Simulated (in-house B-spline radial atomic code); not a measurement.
# U⁶³⁺: levels and lines of the valence electron

How much does correlation with the core [Ar] 3d10 bind the valence electron of U⁶³⁺, and what spectrum follows?

Method: frozen-core Dirac-Hartree-Fock, second-order and screened correlation potential (Brueckner orbitals), static RPA core polarisation, Breit and QED for the lowest s, p, d states, no-pair Dirac-Coulomb. Code: an in-house B-spline radial atomic code, version 1.

### 1 What is computed

```
element : uranium (Z = 92)
charge  : +63
core    : [Ar] 3d10
nucleus : mass number 238, rms radius 5.857 fm
```

### 2 The run, and its states

Settings of the run, as the program recorded them:

```ini
basis_form = 2
Z = 92
core_configuration = [Ar] 3d10
rms_radius = 5.8571
mass_number = 238
speed_of_light = 137.035999084
box_radius = 3.3
lmax = 6
intervals = 57
virtual_cutoff = 16928.0
```

The run is started by

```bash
> python run_mb.py task.json out
```

The program writes no log. Results of the run, from its result record (rounded, main fields):

```text
{
  "status": "converged",
  "warnings": ["a state reaches the box edge"],
  "core_hf_energy [hartree]": -24409.7066405,
  "lowest_core_excitation [hartree]": 98.9654,
  "core_polarisability [au]": 0.000698719,
  "core_quadrupole_polarisability [au]": 2.2394e-05,
  "states": [
    {"name": "4s1/2", "dhf": -169.2578, "second_order": -0.07981943, "tail": -0.001516, "brueckner2": -169.3376, "screened": -169.3344, "overlap": 1.0, "breit": 0.17736, "qed": 0.13473, "r": 0.284498, "edge": 1.3e-13},
    {"name": "5s1/2", "dhf": -101.9901, "second_order": -0.04269782, "tail": -0.0006142, "brueckner2": -102.0329, "screened": -102.0305, "overlap": 1.0, "breit": 0.080255, "qed": 0.062941, "r": 0.47097, "edge": 1.3e-13},
    {"name": "4p1/2", "dhf": -163.8575, "second_order": -0.08714086, "tail": -0.001787, "brueckner2": -163.9447, "screened": -163.9412, "overlap": 1.0, "breit": 0.2782, "qed": 0.01738, "r": 0.278911, "edge": 7.7e-14},
    {"name": "5p1/2", "dhf": -99.34371, "second_order": -0.04645401, "tail": -0.0007223, "brueckner2": -99.39017, "screened": -99.38755, "overlap": 1.0, "breit": 0.12829, "qed": 0.0082659, "r": 0.468418, "edge": 7.2e-14},
    {"name": "4p3/2", "dhf": -151.8812, "second_order": -0.06836259, "tail": -0.001494, "brueckner2": -151.9496, "screened": -151.9471, "overlap": 1.0, "breit": 0.14552, "qed": 0.024251, "r": 0.30236, "edge": 2.6e-14},
    {"name": "5p3/2", "dhf": -93.64346, "second_order": -0.03948032, "tail": -0.0006415, "brueckner2": -93.68295, "screened": -93.68084, "overlap": 1.0, "breit": 0.068755, "qed": 0.011712, "r": 0.497949, "edge": 9.4e-17},
    {"name": "4d3/2", "dhf": -144.0246, "second_order": -0.08207827, "tail": -0.002196, "brueckner2": -144.1067, "screened": -144.1037, "overlap": 1.0, "breit": 0.12588, "qed": -0.0045777, "r": 0.287091, "edge": 7.7e-15},
    {"name": "5d3/2", "dhf": -89.85148, "second_order": -0.04361184, "tail": -0.0009374, "brueckner2": -89.8951, "screened": -89.89282, "overlap": 1.0, "breit": 0.060117, "qed": -0.001962, "r": 0.487482, "edge": 2.1e-16},
    {"name": "4d5/2", "dhf": -141.5507, "second_order": -0.07471949, "tail": -0.002042, "brueckner2": -141.6255, "screened": -141.6229, "overlap": 1.0, "breit": 0.081117, "qed": 0.0012648, "r": 0.293189, "edge": 3.9e-15},
    {"name": "5d5/2", "dhf": -88.63516, "second_order": -0.03931527, "tail": -0.0008867, "brueckner2": -88.67449, "screened": -88.67252, "overlap": 1.0, "breit": 0.037052, "qed": 0.00085835, "r": 0.495006, "edge": 3.9e-15},
    {"name": "4f5/2", "dhf": -133.3599, "second_order": -0.0722121, "tail": -0.005983, "brueckner2": -133.4322, "screened": -133.4303, "overlap": 1.0, "r": 0.261654, "edge": 8.7e-16},
    {"name": "4f7/2", "dhf": -132.6067, "second_order": -0.06689948, "tail": -0.005712, "brueckner2": -132.6736, "screened": -132.6719, "overlap": 1.0, "r": 0.264332, "edge": 6.7e-16}
  ]
}
```

It took 45 s on 1 thread, shared host.

Fields of a state (hartree, bohr): dhf, the second-order shift, its tail beyond lmax, Brueckner energies at second order and screened, overlap with the DHF orbital, Breit and QED shifts, mean radii, and edge, the weight near the box wall.

24 further states of the record are not shown: above the first core excitation the self-energy has poles, and states at the box wall or far from their DHF orbital are unsound.

### 3 Removal energies by rung

Energy to remove the valence electron (eV); shifts add to DHF.

```tsv
state	DHF	Brueckner, 2nd order	screened	Breit + QED	final	quantum defect
4s1/2	4605.739	2.214	2.127	-8.492	4599.373	0.519
4p1/2	4458.789	2.421	2.328	-8.043	4453.074	0.462
4p3/2	4132.899	1.902	1.833	-4.620	4130.112	0.327
4d3/2	3919.108	2.295	2.214	-3.301	3918.021	0.229
4d5/2	3851.792	2.090	2.019	-2.242	3851.569	0.196
4f5/2	3628.909	2.128	2.077	-	3630.985	0.082
4f7/2	3608.411	1.976	1.931	-	3610.341	0.071
5s1/2	2775.293	1.179	1.113	-3.897	2772.510	0.517
5p1/2	2703.280	1.284	1.213	-3.716	2700.777	0.457
5p3/2	2548.168	1.092	1.035	-2.190	2547.013	0.322
5d3/2	2444.983	1.212	1.150	-1.582	2444.551	0.225
5d5/2	2411.886	1.094	1.040	-1.032	2411.895	0.193
```

Fine-structure intervals (cm⁻¹):

```tsv
doublet	DHF	final (correlation, and Breit and QED where computed)
4p	2628479	2604862
4d	542943	535973
4f	165326	166505
5p	1251059	1240184
5d	266950	263394
```

### 4 Outcome

| quantity | value |
| --- | --- |
| lowest one-electron state over this core | 4s1/2 |
| its removal energy | 4599.4 eV (DHF 4605.7 eV) |
| next one-electron state | 4p1/2 at 146.3 eV |
| polarisability of the lowest state | 0.005848 bohr³ |
| core polarisability | 0.0006987 bohr³ |
| semi-empirical ionisation energy | 4598.0 ± 5 eV (NIST Atomic Spectra Database, ionization energies) |

What this shows: Correlation with the core binds 4s1/2 more tightly by 0.046 % of its DHF energy; screening changes the second-order Brueckner shift by -4.0 %. The quantum defects of the lowest states are s 0.52, p 0.46, d 0.23, f 0.08; at this charge relativity makes much of them, since the formula is non-relativistic. The semi-empirical ionisation energy, 4598.0 ± 5 eV, is missed by +0.030 % at the final rung.
